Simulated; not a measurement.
# SbRh: a trial structure relaxed, part 2 of 4

Where does SbRh go from the start given, structure reported for this formula (Pnma, No. 62)?

DFT PBE, scalar-relativistic, plane waves, PAW.

## Step 3: Rough relaxation on the coarse mesh

Contents of input.yaml:

```yaml
crystal:
  lattice:
    - [5.952, 0.0, 0.0]
    - [0.0, 3.876, 0.0]
    - [0.0, 0.0, 6.333]
  atoms:
    - { symbol: Sb, position: [0.805, 0.75, 0.59] }
    - { symbol: Sb, position: [0.195, 0.25, 0.41] }
    - { symbol: Sb, position: [0.695, 0.25, 0.09] }
    - { symbol: Sb, position: [0.305, 0.75, 0.91] }
    - { symbol: Rh, position: [0.99, 0.75, 0.192] }
    - { symbol: Rh, position: [0.01, 0.25, 0.808] }
    - { symbol: Rh, position: [0.51, 0.25, 0.692] }
    - { symbol: Rh, position: [0.49, 0.75, 0.308] }
basis:
  ecutwfc: 420
kpoints:
  mp_grid: { grid: [4, 4, 4] }
hamiltonian:
  xc: pbe
scf:
  occupations: { method: gaussian, width: 0.1 }
  lower_state_search: "off"
output:
  forces: true
  stress: true
  eigenvalues: true
relax:
  adjacent_minimum: "off"
  f_tol: 0.04
  max_steps: 70
  cell: { stress_tol: 0.4 }
```

Started as:

```bash
$ dft run input.yaml --threads 1 --pin off --max-ram 2560MiB --backend cpu --events-out ev --progress --plain --runs-dir out
```

Output:

```text
Warning: RAYON_NUM_THREADS=1 ignored (pool sized by the plan → 1); use --threads N
Engine: dft, x86_64-unknown-linux-gnu
Pseudopotentials: kind: paw
Pseudopotential: Sb, paw, valence charge 15, recommended cutoff 420 eV (normal), Sb.paw
Pseudopotential: Rh, paw, valence charge 17, recommended cutoff 420 eV (normal), Rh.paw
Functional definition: PBE
  parameter kappa = 0.804
  parameter beta = 0.06672455060314922
  exchange = pbe_x(kappa = kappa, mu = beta*pi^2/3)
  correlation = pbe_c(beta = beta)
Crystal: 8 atoms, lattice volume = 146.102 Å³
Basis set: ecut = 420 eV, 2879 PW (Γ), exchange–correlation on 80×54×90 points (8 copies of the dense FFT grid, shifted against one another)
Bands: 77, of which v1, the nominal top of the filled ones, is band 64 counted from 1 (63 counted from 0)
Symmetry: 8 space group operations
Space group: Pnma (ITA 62), of the structure as read, at distance tolerance 5.3e-5 Å
k-points: 27 of 64
Non-local potential: Sb, projectors of the file, l = 0: 2, l = 1: 2, l = 2: 2, l = 3: 2
Non-local potential: Rh, projectors of the file, l = 0: 3, l = 1: 2, l = 2: 2, l = 3: 1
PAW form: soft (Blöchl's): semilocal exchange-correlation on the pseudo side does not see the compensation charge
PAW one-centre angular grid: Sb, 590 points (default); XC on 64 Gauss nodes
PAW one-centre angular grid: Rh, 590 points (default); XC on 64 Gauss nodes
Initial density: superposition of atomic densities (neutral atoms: chi_scale 0, normalization atom), corrected by the library's trained network
Initial wavefunctions: pseudopotential atomic-orbital guess
Functional: x = pbe(κ = 0.804, μ = 0.2195149727645171), c = pbe(β = 0.06672455060314922)
SCF iter   1: F=—  HF=-51553.066218 eV  |F-HF|=—  |Δ(HF+E_count)|=         —  Δρ=4.56e-3  dr2=1.43e-2  ethr=1.77e-3  ⟨swp⟩=5.8  Hψ=7597  notcnv=0  defer=23
preconditioner: auto → Kerker (q_TF=auto, 2.669 Å⁻¹)  [metal: Δε(μ)=0.064 eV  Ē_g=18.373 eV  σ=0.100 eV  W_gap=0.33  n_scr=46 (ndim 8)  ℏωp=30.1 eV  f_vac=0.000  D(μ)=3.59/eV (n_scr^D=20)]
SCF iter   2: F=—  HF=-51553.066974 eV  |F-HF|=—  |Δ(HF+E_count)|=   7.55e-4  Δρ=2.30e-3  dr2=3.76e-3  ethr=1.12e-5  ⟨swp⟩=2.1  Hψ=3143  notcnv=0  defer=30
SCF iter   3: F=—  HF=-51553.067371 eV  |F-HF|=—  |Δ(HF+E_count)|=   3.97e-4  Δρ=4.14e-4  dr2=2.27e-4  ethr=2.94e-6  ⟨swp⟩=2.0  Hψ=2562  notcnv=0  defer=30
SCF iter   4: F=—  HF=-51553.067389 eV  |F-HF|=—  |Δ(HF+E_count)|=   1.80e-5  Δρ=1.02e-4  dr2=1.72e-5  ethr=1.77e-7  ⟨swp⟩=2.0  Hψ=2602  notcnv=0  defer=30
SCF iter   5: F=—  HF=-51553.067452 eV  |F-HF|=—  |Δ(HF+E_count)|=   6.28e-5  Δρ=3.97e-5  dr2=1.83e-6  ethr=1.34e-8  ⟨swp⟩=2.9  Hψ=3638  notcnv=0  defer=30
SCF iter   6: F=—  HF=-51553.067452 eV  |F-HF|=—  |Δ(HF+E_count)|=   1.84e-7  Δρ=1.13e-5  dr2=2.09e-7  ethr=1.43e-9  ⟨swp⟩=2.0  Hψ=3085  notcnv=0  defer=30
SCF iter   7: F=-51553.067452 eV  HF=-51553.067452 eV  |F-HF|=8.14e-9  |Δ(HF+E_count)|=   1.35e-8  Δρ=5.93e-6  dr2=3.12e-8  ethr=7.81e-11  ⟨swp⟩=9.1  Hψ=8480  notcnv=0
SCF 1 converged in 7 iterations: F = -51553.067452 eV  dr2 = 3.12e-8
relax step   1: F+E_penalty+E_count = -51553.06745178 eV  Δ(F+E_penalty+E_count) = +0.000e0 eV  max|allowed force component| = 1.682e-1 eV/Å  Δτ_max = 0.0000 Å  P = +5.965 GPa  Ω = 146.102 Å³  (7 SCF iters, dr2 threshold 1.00e-7 eV, accepted)
Crystal: 8 atoms, lattice volume = 162.605 Å³
Basis set: ecut = 420 eV, 3165 PW (Γ), exchange–correlation on 80×54×90 points (8 copies of the dense FFT grid, shifted against one another)
Initial density: handed on by an earlier stage of this run
Initial wavefunctions: those handed on with the density
iter 1 solved again at ethr=1.89e-4 eV; its pass at ethr=3.10e-3 eV (dr2=2.42e-1 eV) is discarded
SCF iter   1: F=—  HF=-51552.884433 eV  |F-HF|=—  |Δ(HF+E_count)|=         —  Δρ=1.86e-2  dr2=2.37e-1  ethr=1.89e-4  ⟨swp⟩=1.4  Hψ=10251  notcnv=0
preconditioner: auto → Kerker (q_TF=auto, 2.622 Å⁻¹)  [metal: Δε(μ)=0.016 eV  Ē_g=7.187 eV  σ=0.100 eV  W_gap=0.09  n_scr=46 (ndim 8)  ℏωp=21.8 eV  f_vac=0.004  D(μ)=3.93/eV (n_scr^D=22)]
SCF iter   2: F=—  HF=-51552.855578 eV  |F-HF|=—  |Δ(HF+E_count)|=   2.89e-2  Δρ=9.61e-3  dr2=6.34e-2  ethr=1.85e-4  ⟨swp⟩=1.0  Hψ=2079  notcnv=0
SCF iter   3: F=—  HF=-51552.850101 eV  |F-HF|=—  |Δ(HF+E_count)|=   5.48e-3  Δρ=1.58e-3  dr2=2.96e-3  ethr=4.96e-5  ⟨swp⟩=2.2  Hψ=3093  notcnv=0
SCF iter   4: F=—  HF=-51552.850291 eV  |F-HF|=—  |Δ(HF+E_count)|=   1.91e-4  Δρ=3.96e-4  dr2=3.65e-4  ethr=2.32e-6  ⟨swp⟩=2.5  Hψ=2883  notcnv=0
SCF iter   5: F=—  HF=-51552.850096 eV  |F-HF|=—  |Δ(HF+E_count)|=   1.95e-4  Δρ=1.98e-4  dr2=7.83e-5  ethr=2.85e-7  ⟨swp⟩=2.7  Hψ=3296  notcnv=0
SCF iter   6: F=—  HF=-51552.850102 eV  |F-HF|=—  |Δ(HF+E_count)|=   6.32e-6  Δρ=8.81e-5  dr2=9.25e-6  ethr=6.12e-8  ⟨swp⟩=2.1  Hψ=2911  notcnv=0
SCF iter   7: F=—  HF=-51552.850102 eV  |F-HF|=—  |Δ(HF+E_count)|=   8.97e-8  Δρ=2.63e-5  dr2=1.11e-6  ethr=7.23e-9  ⟨swp⟩=2.0  Hψ=3243  notcnv=0
SCF iter   8: F=-51552.850102 eV  HF=-51552.850102 eV  |F-HF|=1.87e-8  |Δ(HF+E_count)|=   8.07e-8  Δρ=1.24e-5  dr2=1.09e-7  ethr=6.25e-10  ⟨swp⟩=6.8  Hψ=8074  notcnv=0
SCF 2 converged in 8 iterations: F = -51552.850102 eV  dr2 = 1.09e-7
relax step   2: F+E_penalty+E_count = -51552.85010238 eV  Δ(F+E_penalty+E_count) = +2.173e-1 eV  max|allowed force component| = 2.510e-1 eV/Å  Δτ_max = 0.0968 Å  P = -7.201 GPa  Ω = 162.605 Å³  energy of the carried Pulay correction = -8.875e-3 eV  (8 SCF iters, dr2 threshold 8.00e-7 eV, rejected (line search))
Crystal: 8 atoms, lattice volume = 152.988 Å³
Basis set: ecut = 420 eV, 2973 PW (Γ), exchange–correlation on 80×54×90 points (8 copies of the dense FFT grid, shifted against one another)
iter 1 solved again at ethr=7.48e-5 eV; its pass at ethr=3.10e-3 eV (dr2=9.57e-2 eV) is discarded
SCF iter   1: F=—  HF=-51553.195279 eV  |F-HF|=—  |Δ(HF+E_count)|=         —  Δρ=1.24e-2  dr2=9.83e-2  ethr=7.48e-5  ⟨swp⟩=2.0  Hψ=9080  notcnv=0
preconditioner: auto → Kerker (q_TF=auto, 2.648 Å⁻¹)  [metal: Δε(μ)=0.056 eV  Ē_g=7.550 eV  σ=0.100 eV  W_gap=0.30  n_scr=46 (ndim 8)  ℏωp=22.5 eV  f_vac=0.000  D(μ)=3.10/eV (n_scr^D=18)]
SCF iter   2: F=—  HF=-51553.181587 eV  |F-HF|=—  |Δ(HF+E_count)|=   1.37e-2  Δρ=6.31e-3  dr2=2.48e-2  ethr=7.48e-5  ⟨swp⟩=1.0  Hψ=2079  notcnv=0
SCF iter   3: F=—  HF=-51553.178451 eV  |F-HF|=—  |Δ(HF+E_count)|=   3.14e-3  Δρ=1.04e-3  dr2=1.09e-3  ethr=1.94e-5  ⟨swp⟩=2.1  Hψ=2825  notcnv=0
SCF iter   4: F=—  HF=-51553.178486 eV  |F-HF|=—  |Δ(HF+E_count)|=   3.50e-5  Δρ=2.44e-4  dr2=1.34e-4  ethr=8.55e-7  ⟨swp⟩=2.4  Hψ=2709  notcnv=0
SCF iter   5: F=—  HF=-51553.178485 eV  |F-HF|=—  |Δ(HF+E_count)|=   1.31e-6  Δρ=1.25e-4  dr2=2.38e-5  ethr=1.05e-7  ⟨swp⟩=2.7  Hψ=3337  notcnv=0
SCF iter   6: F=—  HF=-51553.178475 eV  |F-HF|=—  |Δ(HF+E_count)|=   9.34e-6  Δρ=4.34e-5  dr2=3.10e-6  ethr=1.86e-8  ⟨swp⟩=2.4  Hψ=3259  notcnv=0
SCF iter   7: F=—  HF=-51553.178477 eV  |F-HF|=—  |Δ(HF+E_count)|=   1.82e-6  Δρ=1.82e-5  dr2=3.95e-7  ethr=2.42e-9  ⟨swp⟩=2.0  Hψ=3271  notcnv=0
SCF iter   8: F=—  HF=-51553.178477 eV  |F-HF|=—  |Δ(HF+E_count)|=   1.28e-8  Δρ=6.76e-6  dr2=3.02e-8  ethr=3.09e-10  ⟨swp⟩=2.0  Hψ=2813  notcnv=0
SCF iter   9: F=-51553.178477 eV  HF=-51553.178477 eV  |F-HF|=2.62e-10  |Δ(HF+E_count)|=   1.33e-9  Δρ=1.29e-6  dr2=2.39e-9  ethr=4.00e-12  ⟨swp⟩=4.2  Hψ=6529  notcnv=0
SCF 3 converged in 9 iterations: F = -51553.178477 eV  dr2 = 2.39e-9
relax step   3: F+E_penalty+E_count = -51553.17847707 eV  Δ(F+E_penalty+E_count) = -1.110e-1 eV  max|allowed force component| = 6.488e-2 eV/Å  Δτ_max = 0.0299 Å  P = -0.803 GPa  Ω = 152.988 Å³  energy of the carried Pulay correction = -3.822e-3 eV  (9 SCF iters, accepted)
[... 12 lines left out ...]
relax step   4: F+E_penalty+E_count = -51553.18249667 eV  Δ(F+E_penalty+E_count) = -4.020e-3 eV  max|allowed force component| = 4.228e-2 eV/Å  Δτ_max = 0.0068 Å  P = -0.150 GPa  Ω = 152.166 Å³  energy of the carried Pulay correction = -3.375e-3 eV  (6 SCF iters, dr2 threshold 8.00e-7 eV, accepted)
[... 11 lines left out ...]
relax step   5: F+E_penalty+E_count = -51553.18380023 eV  Δ(F+E_penalty+E_count) = -1.304e-3 eV  max|allowed force component| = 1.062e-2 eV/Å  Δτ_max = 0.0093 Å  P = +0.013 GPa  Ω = 151.990 Å³  energy of the carried Pulay correction = -3.279e-3 eV  (6 SCF iters, dr2 threshold 1.12e-7 eV, accepted)
Basis set: ecut = 420 eV, 2953 PW (Γ), exchange–correlation on 90×54×90 points (8 copies of the dense FFT grid, shifted against one another)
Initial wavefunctions: pseudopotential atomic-orbital guess (no wavefunctions were taken with the density)
iter 1 solved again at ethr=7.07e-8 eV; its pass at ethr=3.10e-3 eV (dr2=9.05e-5 eV) is discarded
SCF iter   1: F=—  HF=-51553.185706 eV  |F-HF|=—  |Δ(HF+E_count)|=         —  Δρ=3.85e-4  dr2=6.17e-6  ethr=7.07e-8  ⟨swp⟩=3.4  Hψ=12757  notcnv=0
preconditioner: auto → Kerker (q_TF=auto, 2.651 Å⁻¹)  [metal: Δε(μ)=0.027 eV  Ē_g=18.147 eV  σ=0.100 eV  W_gap=0.15  n_scr=46 (ndim 8)  ℏωp=29.5 eV  f_vac=0.000  D(μ)=3.07/eV (n_scr^D=18)]
SCF iter   2: F=—  HF=-51553.186532 eV  |F-HF|=—  |Δ(HF+E_count)|=   8.26e-4  Δρ=1.95e-4  dr2=1.52e-6  ethr=4.82e-9  ⟨swp⟩=1.2  Hψ=2086  notcnv=0
SCF iter   3: F=—  HF=-51553.186819 eV  |F-HF|=—  |Δ(HF+E_count)|=   2.87e-4  Δρ=6.16e-6  dr2=4.73e-9  ethr=4.00e-12  ⟨swp⟩=7.1  Hψ=10993  notcnv=0
iter 4 did not close the SCF: its close was put off for the readings that it lacked (scf_convergence_deferred on its scf_iter line)
SCF iter   4: F=-51553.186819 eV  HF=-51553.186819 eV  |F-HF|=4.80e-10  |Δ(HF+E_count)|=   2.51e-7  Δρ=7.99e-7  dr2=1.11e-9  ethr=3.70e-12  ⟨swp⟩=2.0  Hψ=3779  notcnv=0
iter 5 did not close the SCF: its close was put off for the readings that it lacked (scf_convergence_deferred on its scf_iter line)
SCF iter   5: F=-51553.186819 eV  HF=-51553.186819 eV  |F-HF|=7.28e-12  |Δ(HF+E_count)|=  7.79e-10  Δρ=2.01e-7  dr2=7.80e-11  ethr=1.00e-12  ⟨swp⟩=2.2  Hψ=2587  notcnv=0
SCF iter   6: F=-51553.186819 eV  HF=-51553.186819 eV  |F-HF|=2.91e-11  |Δ(HF+E_count)|=  7.28e-12  Δρ=5.81e-8  dr2=6.52e-12  ethr=1.00e-12  ⟨swp⟩=1.9  Hψ=4535  notcnv=0
SCF 6 converged in 6 iterations: F = -51553.186819 eV  dr2 = 6.52e-12
relax step   6: F+E_penalty+E_count = -51553.18681911 eV  Δ(F+E_penalty+E_count) = -3.019e-3 eV  max|allowed force component| = 1.061e-2 eV/Å  Δτ_max = 0.0000 Å  P = -0.002 GPa  Ω = 151.990 Å³  stress off target by 3.11e-2 GPa  SCF on the basis re-selected at this cell (its energy is not comparable with the rows above)  (6 SCF iters)
basis re-selected at this cell: Δ(F+E_penalty+E_count) = -3.019e-3 eV, ΔP = -0.014 GPa vs the last step (what re-selecting the basis moved, of the pressure what is left beyond the Pulay correction that the steps carried, after the strain that the cell walked since its last selection, with what the two solves' SCF thresholds leave and, on support functions, any second-order correction that the steps lacked; it is no measure of the basis error at this ecutwfc). The dense FFT grid was sized anew with the basis: this SCF ran on 45×27×45 points, the steps before it on 40×27×45, so part of this shift can come from that change (see relax.cell in the input reference). This SCF's stress stands 3.11e-2 GPa from its target on what of the cell is left free (relax.cell.stress_tol is 4.00e-1 GPa) and its largest allowed force component is 1.06e-2 eV/Å (relax.f_tol is 4.00e-2 eV/Å): within both
SCF converged after 6 iterations
Free energy (F): -51553.186819 eV
Harris-Foulkes:  -51553.186819 eV  (|F-HF|=2.91e-11)
Internal energy: -51553.171479 eV  (E = F + TS)
E sigma→0 (E₀):  -51553.179149 eV
Entropy (-TS):   -0.015340 eV (-1.918 meV/atom)
Fermi energy:    16.576949 eV
--- Per-component energies (eV) ---
  E_band       = -1024.662149
  E_kinetic    = 3138.658023
  E_local      = -13118.107888  (includes V_loc(G=0)·N_el)
  E_nonlocal   = 2884.886464
  E_hartree    = 5331.819901
  E_xc         = -1444.867399
  E_vxc        = -1504.525464  (∫ρ·V_xc dr)
  E_paw        = -32665.408510  (= ΣΔE_a)
  E_vpaw       = -3089.216507  (= ΣTr[D̂ρ^β])
  E_aug_tail   = 0.003580  (compensation charges beyond the density's cutoff)
  E_ewald      = -15680.155650
  E_smearing   = -0.015340  (= −TS)
  E_closure    = -0.000000  (closes the sum)
  Σ components = -51553.186819   (vs F -51553.186819, Δ=0.00e0)
--- Forces (eV/Å), atoms counted from 1 ---
  atom   1  Sb     0.00415903     0.00000000    -0.01060930
  atom   2  Sb    -0.00415903    -0.00000000     0.01060930
  atom   3  Sb    -0.00415903    -0.00000000    -0.01060930
  atom   4  Sb     0.00415903     0.00000000     0.01060930
  atom   5  Rh    -0.00843683     0.00000000    -0.00635098
  atom   6  Rh     0.00843683     0.00000000     0.00635098
  atom   7  Rh     0.00843683     0.00000000    -0.00635098
  atom   8  Rh    -0.00843683    -0.00000000     0.00635098
  max |Σ_I F_I| component: 1.56e-17 eV/Å
--- Stress (GPa, compression-positive) ---
       -0.004503      -0.000000      -0.000000
       -0.000000       0.030188       0.000000
       -0.000000       0.000000      -0.031055
  P = ⅓ Tr σ = -0.0018 GPa (-0.018 kbar)
--- Band table (eV; the first three rows and the last of 27) ---
  k-point 0: bands = ["-61.8342", "-61.8302", "-61.8280", "-61.8241", "-29.8532", "-29.8476", "-29.8185", "-29.7893", "-29.7792", "-29.7738", "-29.7656", "-29.7515", "-29.7513", "-29.7424", "-29.7187", "-29.7145", "-12.9027", "-12.8984", "-12.8921", "-12.8920", "-12.8865", "-12.8742", "-12.8593", "-12.8566", "-12.8527", "-12.8520", "-12.8460", "-12.8405", "-12.8189", "-12.8180", "-12.8180", "-12.8177", "-12.8176", "-12.8112", "-12.8112", "-12.8092", "3.9979", "6.4551", "6.7120", "7.2510", "10.2884", "10.3961", "11.7321", "12.0132", "12.0265", "12.4567", "12.5101", "12.8183", "12.9240", "13.3217", "13.5232", "13.6197", "14.0416", "14.4763", "14.4994", "14.5766", "14.5794", "14.6251", "14.7096", "14.8196", "14.8270", "14.9142", "15.4127", "16.1821", "17.1861", "17.6465", "18.4924", "18.9206", "19.1313", "19.7511", "20.4398", "21.0546", "21.4398", "21.5247", "21.8247", "22.8667", "22.8727"]
  k-point 1: bands = ["-61.8338", "-61.8312", "-61.8269", "-61.8245", "-29.8525", "-29.8486", "-29.8154", "-29.7971", "-29.7729", "-29.7715", "-29.7673", "-29.7542", "-29.7497", "-29.7435", "-29.7180", "-29.7151", "-12.9009", "-12.8969", "-12.8933", "-12.8921", "-12.8850", "-12.8760", "-12.8596", "-12.8542", "-12.8540", "-12.8501", "-12.8474", "-12.8420", "-12.8198", "-12.8196", "-12.8186", "-12.8163", "-12.8142", "-12.8142", "-12.8120", "-12.8089", "4.2173", "5.7226", "7.0852", "7.2556", "10.0671", "11.4193", "11.4824", "12.0906", "12.1039", "12.2115", "12.3085", "12.8119", "13.0925", "13.4361", "13.4630", "13.4718", "13.8376", "13.8900", "14.3138", "14.3769", "14.4268", "14.5799", "14.8422", "14.8633", "15.1613", "15.3465", "15.8328", "16.3097", "17.3349", "17.6441", "18.0502", "18.4234", "19.5006", "19.7734", "20.1472", "21.2834", "21.3997", "21.8082", "22.1604", "22.6601", "23.3695"]
  k-point 2: bands = ["-61.8327", "-61.8327", "-61.8255", "-61.8255", "-29.8507", "-29.8507", "-29.8074", "-29.8074", "-29.7704", "-29.7704", "-29.7616", "-29.7616", "-29.7463", "-29.7463", "-29.7165", "-29.7165", "-12.8969", "-12.8969", "-12.8938", "-12.8938", "-12.8806", "-12.8806", "-12.8574", "-12.8574", "-12.8504", "-12.8504", "-12.8458", "-12.8458", "-12.8197", "-12.8197", "-12.8182", "-12.8182", "-12.8140", "-12.8140", "-12.8107", "-12.8107", "4.8389", "4.8389", "7.2378", "7.2378", "10.6179", "10.6179", "12.0202", "12.0202", "12.1930", "12.1930", "12.7956", "12.7956", "13.2628", "13.2628", "13.3820", "13.3820", "13.7880", "13.7880", "13.8811", "13.8811", "14.6742", "14.6742", "14.7347", "14.7347", "15.2946", "15.2946", "16.7809", "16.7809", "17.0211", "17.0211", "17.8771", "17.8771", "19.9635", "19.9635", "20.8180", "20.8180", "21.6674", "21.6674", "23.1561", "23.1561", "23.4230"]
  k-point 26: bands = ["-61.8290", "-61.8290", "-61.8290", "-61.8290", "-29.8246", "-29.8246", "-29.8246", "-29.8246", "-29.7668", "-29.7668", "-29.7668", "-29.7668", "-29.7391", "-29.7391", "-29.7391", "-29.7391", "-12.8948", "-12.8948", "-12.8948", "-12.8948", "-12.8708", "-12.8708", "-12.8708", "-12.8708", "-12.8449", "-12.8449", "-12.8449", "-12.8449", "-12.8175", "-12.8175", "-12.8175", "-12.8175", "-12.8073", "-12.8073", "-12.8073", "-12.8073", "6.5489", "6.5489", "6.5489", "6.5489", "10.5652", "10.5652", "10.5652", "10.5652", "12.6830", "12.6830", "12.6830", "12.6830", "13.0488", "13.0488", "13.0488", "13.0488", "14.0737", "14.0737", "14.0737", "14.0737", "14.6486", "14.6486", "14.6486", "14.6486", "15.1231", "15.1231", "15.1231", "15.1231", "18.5147", "18.5147", "18.5147", "18.5147", "18.9483", "18.9483", "18.9483", "18.9483", "21.3788", "21.3788", "21.3788", "21.3788", "23.2135"]
--- Relaxed structure (5 steps of the walk, 4 accepted, 1 SCFs on fresh bases) ---
  F+E_penalty+E_count = -51553.18681911 eV   max|allowed force component| = 1.061e-2 eV/Å   (the final SCF, on the basis selected at the relaxed cell)
  cell:  # Å, volume = 151.9900 Å³
    - [6.006670446873231, 0.0, 0.0]
    - [0.0, 3.956253739070439, 0.0]
    - [0.0, 0.0, 6.395833139137644]
  atoms:
    - { symbol: Sb, position: [0.803170324510537, 0.75, 0.5944351566811992] }
    - { symbol: Sb, position: [0.19682967548946284, 0.25, 0.4055648433188005] }
    - { symbol: Sb, position: [0.6968296754894627, 0.25, 0.09443515668119941] }
    - { symbol: Sb, position: [0.30317032451053705, 0.75, 0.9055648433188005] }
    - { symbol: Rh, position: [0.9951850047699243, 0.75, 0.19430933504554335] }
    - { symbol: Rh, position: [0.0048149952300755045, 0.25, 0.8056906649544565] }
    - { symbol: Rh, position: [0.5048149952300754, 0.25, 0.6943093350455433] }
    - { symbol: Rh, position: [0.49518500476992444, 0.75, 0.3056906649544565] }
```

Run time: 2.5 min. Hardware: 1 thread of Intel Xeon Platinum 8259CL at 2.50GHz (Skylake/Cascade Lake), shared host; peak memory 0.62 GiB.

Step by step:

| step | E - E(step 1) (eV/cell) | largest force component (eV/Å) | pressure (GPa) | volume (Å³) |
| --- | --- | --- | --- | --- |
| 1 | 0.0000 | 0.1682 | 5.97 | 146.10 |
| 2 | 0.2174 | 0.2510 | -7.20 | 162.61 |
| 3 | -0.1110 | 0.0649 | -0.80 | 152.99 |
| 4 | -0.1150 | 0.0423 | -0.15 | 152.17 |
| 5 | -0.1163 | 0.0106 | 0.01 | 151.99 |
| 6 | -0.1194 | 0.0106 | 0.00 | 151.99 |

Step 1 is the start. Step 6 repeats the geometry before it on a plane-wave basis chosen anew for that cell, so its energy need not be comparable with the rows above. Step 2 was tried and not accepted.

|  | before | after | change |
| --- | --- | --- | --- |
| a (Å) | 5.952 | 6.007 | +0.9 % |
| b (Å) | 3.876 | 3.956 | +2.1 % |
| c (Å) | 6.333 | 6.396 | +1.0 % |
| volume (Å³/atom) | 18.26 | 19.00 | +4.0 % |
| shortest distance (Å) | 2.589 | 2.614 | +1.0 % |
| space group (0.01 Å) | Pnma | Pnma | same |

The run keeps the 8 symmetry operations of the start, so it could not have lowered the symmetry.

(Part 2 of 4 ends here.)
